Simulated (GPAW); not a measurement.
Set up this calculation in GPAW 26.7.0, as an ASE script.

```yaml
Task: stm
Functional: PBEsol
Potentials_or_basis: PAW data sets generated in the run's folder for this functional
Cutoff: 600 eV
Basis: pw
k_mesh: 10 × 10 × 1
Occupations: fermi-dirac, width 0.05 eV
Spin: collinear spin, ferromagnetic start
Starting_moments: "[0.0, 0.0, 4.0, 0.0, 0.0] μB"
Maxiter: 150
Dipole_layer: yes
Bias: -0.5
Tip_height: 2.5
symmetry: point_group=False
```

The structure of MnAg2O2 lies in POSCAR:

```
MnAg2O2
1.0
    2.9031867512      0.0000000000      0.0000000000
   -1.4515933756      2.7740408469      0.0000000000
    0.0000000000      0.0000000000     21.2114510752
Ag O Mn O Ag
1 1 1 1 1
Direct
    0.2365712120      0.4731424240      0.3535825990
    0.2149774630      0.4299549260      0.4518629250
    0.8548568180      0.7097136360      0.5000000000
    0.4947361730      0.9894723460      0.5481370750
    0.4731424240      0.9462848480      0.6464174010
```

The cell isn't the ideal one: the (0 0 1) slab of MnAgO2, cut from the database cell, not relaxed.

The input as run:

run.py

```python
import numpy as np
from ase.dft.bandgap import bandgap
from ase.dft.stm import STM
from ase.io import read, write
from gpaw import GPAW, PW, setup_paths

setup_paths.insert(0, '.')

atoms = read('POSCAR')
atoms.set_initial_magnetic_moments([0.0, 0.0, 4.0, 0.0, 0.0])
atoms.pbc = (True, True, False)

calc = GPAW(mode=PW(600),
            xc='PBEsol',
            kpts={'size': (10, 10, 1), 'gamma': True},
            occupations={'name': 'fermi-dirac', 'width': 0.05},
            nbands=52,
            convergence={'density': 1e-05, 'energy': 1e-05, 'bands': 'CBM+2.0'},
            maxiter=150,
            poissonsolver={'dipolelayer': 'xy'},
            symmetry={'point_group': False},
            txt='gpaw.txt')
atoms.calc = calc
energy = atoms.get_potential_energy()
forces = atoms.get_forces()
calc.write('gs.gpw')
write('result.traj', atoms)
print(f'Energy: {energy:.6f} eV')
print('Forces (eV/A):')
print(forces.round(4))
print('Moments:', calc.get_magnetic_moments().round(3))
print('Fermi level:', round(calc.get_fermi_level(), 4), 'eV')
print(f'Gap: {bandgap(calc)[0]:.4f} eV, direct: {bandgap(calc, direct=True)[0]:.4f} eV')

v = calc.get_electrostatic_potential().mean(axis=(0, 1))
z = np.arange(len(v)) * atoms.cell[2, 2] / len(v)
ef = calc.get_fermi_level()
np.savetxt('planar.dat', np.c_[z, v], fmt='%.4f')
below, above = np.interp([1.5, atoms.cell[2, 2] - 1.5], z, v) - ef
print(f'Work functions: bottom {below:.4f} eV, top {above:.4f} eV')
print('Dipole moment:', *calc.get_dipole_moment().round(5), 'e A')

atoms.calc = calc
stm = STM(atoms)
bias, ztip = -0.5, atoms.positions[:, 2].max() + 2.5
current = stm.get_averaged_current(bias, ztip)
x, y, height = stm.scan(bias, current)
np.savetxt('stm_height.dat', height - atoms.positions[:, 2].max(), fmt='%.3f')
x, y, image = stm.scan2(bias, ztip)
np.savetxt('stm_current.dat', image / image.mean(), fmt='%.3f')
print(f'Corrugation at constant current: {np.ptp(height):.4f} A')
```

Potentials or basis: PAW data sets generated in the run's folder for this functional, pw.

Command:

```sh
$ gpaw-setup -f PBEsol Ag Mn O
$ OMP_NUM_THREADS=1 python run.py
```

Results of the run:

```
Largest force                   : 1.481 eV/Å
Band gap on the k mesh          : none (metal or under the smearing width)
Net moment                      : 3.50 μB per cell
Site moments                    : Ag -0.01; O +0.02; Mn +3.34 μB
Dipole across the slab          : 0.00 e·Å
Work function of the upper face : 5.18 eV
Work function of the lower face : 5.18 eV
```

Caveat: these data sets are soft for forces on short bonds; semilocal functionals often make such compounds metallic where correlation or magnetic order opens a gap, which also shifts bond lengths.

It took 18 min on 1 thread of Arm Neoverse V1, with other jobs on the host, peak memory 0.82 GiB.
